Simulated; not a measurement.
# GeH4OSi: reading failed and doubtful runs

3 inputs were typed for GeH4OSi. Each is run as it stands; the log then has to tell whether the result can be used.

The runs use an electronic-structure code, Gaussian basis; the settings change from run to run.

## Step 1: The molecule

An earlier PBE0-D4 in a triple-zeta def2 set relaxation fixed the geometry.

SMILES `[O]1[SiH2][GeH2]1`, 7 atoms, charge 0, spin multiplicity 1.

Atoms are counted from 1 here; the program's logs count them from 0.

Bond lengths: O1–Si2 1.651 Å, O1–Ge3 1.891 Å, Si2–Ge3 2.256 Å, Si2–H4 1.484 Å, Si2–H5 1.484 Å, Ge3–H6 1.535 Å, Ge3–H7 1.535 Å. Angles: Si2–O1–Ge3 78.8°, O1–Si2–Ge3 55.3°, O1–Si2–H4 117.1°, O1–Si2–H5 117.1°, Ge3–Si2–H4 122.7°, Ge3–Si2–H5 122.7°, H4–Si2–H5 110.7°, O1–Ge3–Si2 45.9°, O1–Ge3–H6 108.7°, O1–Ge3–H7 108.7°, Si2–Ge3–H6 123.7°, Si2–Ge3–H7 123.7°, H6–Ge3–H7 111.5°.

## Step 2: Try 1

The input, in.yaml:

```yaml
crystal:
  periodic: [false, false, false]
  atoms:
    - {symbol: O, position_ang: [-0.723038, -0.547521, 0.545691]}
    - {symbol: Si, position_ang: [-0.583809, -0.127236, -0.861888]}
    - {symbol: Ge, position_ang: [0.888595, 0.353742, 0.473080]}
    - {symbol: H, position_ang: [-0.254401, -1.328977, -1.940087]}
    - {symbol: H, position_ang: [-1.497382, 0.740979, -1.438454]}
    - {symbol: H, position_ang: [0.541943, 1.707905, 1.327628]}
    - {symbol: H, position_ang: [1.907138, -0.642600, 1.045855]}
basis:
  gaussian: {orbitals: aug-cc-pVDZ}
total_charge: -1
magnetization: {spin_polarized: true, initial_magnetization: 1}
hamiltonian: {xc: {name: BHLYP}, pseudopotentials: {relativity: none}}
scf: {lower_state_search: off}
relax: {f_tol: 0.0001, max_steps: 1}
output: {forces: true}
```

On the command line:

```console
dft run in.yaml --threads 2 --pin off --events-out ev --progress --plain --max-ram 4352MiB
```

Standard output:

```text
Functional definition: BHLYP
  name "BHLYP"
  cite "Becke, J. Chem. Phys. 98, 1372 (1993) doi:10.1063/1.464304"
  cite "Becke, Phys. Rev. A 38, 3098 (1988) doi:10.1103/PhysRevA.38.3098"
  cite "Lee, Yang & Parr, Phys. Rev. B 37, 785 (1988) doi:10.1103/PhysRevB.37.785"
  parameter a = 0.5
  exchange = (1 - a)*b88_x + a*exact_x
  correlation = lyp_c
these checks for a lower state are left out or cut short: stability, starts, cluster_reference, orbital_swaps, neighbouring_geometries, increment
1303 factors; integrals over basis functions are off by at most 2.9e-4 eV
mean field evaluation 1: about -66502.2054 eV, gradient 1.5e1 eV
mean field evaluation 2: about -66502.0558 eV, gradient 1.8e1 eV
mean field evaluation 4: about -66503.2088 eV, gradient 6.6e-1 eV
mean field evaluation 8: about -66503.2423 eV, gradient 1.0e-1 eV
mean field evaluation 16: about -66503.2437 eV, gradient 1.1e-2 eV
mean field evaluation 32: about -66503.2438 eV, gradient 3.8e-5 eV
mean field -66503.24381581 eV, -2443.9491327135 hartree, gradient 6.0e-6 eV, S^2 0.751973; 0 other end points of the search recorded, 0 dependent functions left out
the calculation of the forces begins
reference -66503.24397837 eV, -2443.9491386874 hartree; 30, 29 occupied and 92, 93 virtual orbitals, 1303 factors
relax step   1: F+E_penalty+E_count = -66503.24381581 eV  Δ(F+E_penalty+E_count) = +0.000e0 eV  max|allowed force component| = 1.194e1 eV/Å  Δτ_max = 0.0000 Å  (24 SCF iters, accepted)
Error: geometry relaxation did not converge after 1 steps: max|allowed force component| = 1.19e1 eV/Å (threshold 1.0e-4). Raise `relax.max_steps` over both its present limit and 1, loosen `relax.f_tol`, or start from a geometry closer to equilibrium. Where this run's directory can be resumed (`checkpoint.write`), a resume goes on for up to `relax.max_steps` more
```

Wall time 8 s (2 threads of Arm Neoverse V2, shared host).

What is wrong: The run did not converge. The relaxation is allowed too few steps for its threshold. The start was also shaken off the relaxed geometry, so there is far to go. It also asks for charge -1 and multiplicity 2, another species or state than the molecule above. Its coordinates are also moved off the relaxed structure. Cure: raise relax.max_steps, and set charge and spin to those of the species named.

## Step 3: Try 2

The input, in.yaml:

```yaml
crystal:
  periodic: [false, false, false]
  atoms:
    - {symbol: O, position_ang: [-0.472075, -0.331728, 0.437413]}
    - {symbol: Si, position_ang: [-0.451793, -0.156070, -0.622584]}
    - {symbol: Ge, position_ang: [0.514921, 0.226654, 0.466884]}
    - {symbol: H, position_ang: [-0.304611, -0.860670, -1.063276]}
    - {symbol: H, position_ang: [-0.972791, 0.476701, -0.895833]}
    - {symbol: H, position_ang: [0.510437, 1.161945, 0.900875]}
    - {symbol: H, position_ang: [1.177494, -0.323600, 0.848001]}
basis:
  gaussian: {orbitals: pcseg-2}
hamiltonian: {xc: {name: PBE0-DH}}
output: {forces: true}
```

Launched as before.

Standard output (excerpt; [...] marks lines left out):

```text
Functional definition: PBE0-DH
  name "PBE0-DH"
  cite "Brémond & Adamo, J. Chem. Phys. 135, 024106 (2011) doi:10.1063/1.3604569"
  cite "Perdew, Burke & Ernzerhof, Phys. Rev. Lett. 77, 3865 (1996) doi:10.1103/PhysRevLett.77.3865"
[...]
986 factors; integrals over basis functions are off by at most 9.2e-4 eV
[...]
mean field -66406.71184900 eV, -2440.4016483648 hartree, gradient 1.7e-6 eV, S^2 0.000000; 0 other end points of the search recorded, 0 dependent functions left out
15 core orbitals not correlated: weight in the atoms' cores, before any rotation towards them, 0.995 or more for the frozen orbitals, at most 0.003 for the correlated occupied ones
reference -66406.71187219 eV, -2440.4016492168 hartree; 14, 14 occupied and 134, 134 virtual orbitals, 986 factors
second order -19.35057214 eV of doubles, -0.00000000 eV of singles
[...]
Total energy: -66409.13069370 eV, -2440.4905392681 hartree
Atom 0 at    -0.472075    -0.331728     0.437413 Å, force  -105.186773   -73.253793    95.245873 eV/Å
Atom 1 at    -0.451793    -0.156070    -0.622584 Å, force    -3.129943    14.372146   -80.116886 eV/Å
Atom 2 at     0.514921     0.226654     0.466884 Å, force    98.333359    67.342658     4.600665 eV/Å
Atom 3 at    -0.304611    -0.860670    -1.063276 Å, force     9.396331   -49.218749   -32.817761 eV/Å
Atom 4 at    -0.972791     0.476701    -0.895833 Å, force   -33.286617    39.195431   -18.661574 eV/Å
Atom 5 at     0.510437     1.161945     0.900875 Å, force    -0.025672    28.112183    13.097560 eV/Å
Atom 6 at     1.177494    -0.323600     0.848001 Å, force    33.899316   -26.549876    18.652121 eV/Å
Dipole moment:    -0.246319    -0.114217     0.102946 e Å
```

It took 11 s on 2 threads of Arm Neoverse V2, shared host; peak memory 0.53 GiB.

**Diagnosis.** It ended without an error, which proves nothing about the input. The geometry is squeezed well below its size. The shortest distance is 0.84 Å (Si2–H4), against 1.48 Å in the relaxed molecule. Its energy is no property of the relaxed molecule. Fix: use the relaxed coordinates.

## Step 4: Try 3

The input, in.yaml:

```yaml
crystal:
  periodic: [false, false, false]
  atoms:
    - {symbol: O, position_ang: [-0.786791, -0.552880, 0.729021]}
    - {symbol: Si, position_ang: [-0.645418, -0.260116, -0.889406]}
    - {symbol: Ge, position_ang: [0.858201, 0.377757, 0.666977]}
    - {symbol: H, position_ang: [-0.435159, -1.434450, -1.772127]}
    - {symbol: H, position_ang: [-1.621318, 0.681001, -1.493054]}
    - {symbol: H, position_ang: [0.729196, 1.659922, 1.501459]}
    - {symbol: H, position_ang: [1.962490, -0.539333, 1.211430]}
basis:
  gaussian: {orbitals: STO-3G}
hamiltonian: {xc: {name: B3LYP-D3}}
```

Launched as before.

Standard output:

```text
Error: YAML parse error: error: line 13 column 19: hamiltonian.xc: no functional is named "B3LYP-D3"; the names, which are not case-sensitive, are SVWN5, SPW92, PBE, PBE0, PBEsol, revPBE, revPBE0, RPBE, rPW86-PBE, HSE06, wPBEh, LC-wPBE, HISS, HF, BLYP, B3LYP, B3LYP5, BHLYP, CAM-B3LYP, r2SCAN, r2SCANh, r2SCAN0, r2SCAN50, B97, wB97, wB97X, wB97X-V, B97M-V, wB97M-V, B2PLYP, B2GP-PLYP, PBE0-DH, PBE-QIDH
  --> <input>:13:19
   |
11 | basis:
12 |   gaussian: {orbitals: STO-3G}
13 | hamiltonian: {xc: {name: B3LYP-D3}}
   |                   ^ hamiltonian.xc: no functional is named "B3LYP-D3"; the names, which are not case-sensitive, are SVWN5, SPW92, PBE, PBE0, PBEsol, revPBE, revPBE0, RPBE, rPW86-PBE, HSE06, wPBEh, LC-wPBE, HISS, HF, BLYP, B3LYP, B3LYP5, BHLYP, CAM-B3LYP, r2SCAN, r2SCANh, r2SCAN0, r2SCAN50, B97, wB97, wB97X, wB97X-V, B97M-V, wB97M-V, B2PLYP, B2GP-PLYP, PBE0-DH, PBE-QIDH
```

Wall time 0.05 s (2 threads of Arm Neoverse V2, shared host).

Diagnosis: Refused before any calculation. The method's name isn't one that the program takes here. To mend it, name a functional that the program knows.

## Step 5: How the tries ended

```csv
try,level,ended,cause,time
1,BHLYP/aug-cc-pVDZ,not converged,the relaxation is allowed too few steps for its threshold,8 s
2,PBE0-DH/pcseg-2,converged,the geometry is squeezed well below its size,11 s
3,B3LYP-D3/STO-3G,refused,the method's name isn't one that the program takes here,0.05 s
```

**Reading.** 1 not converged, 1 converged, 1 refused. A refusal costs next to no computing time. The dangerous case is the input that converges on a wrong geometry, charge, spin, basis or grid: often only a look at the input shows it.
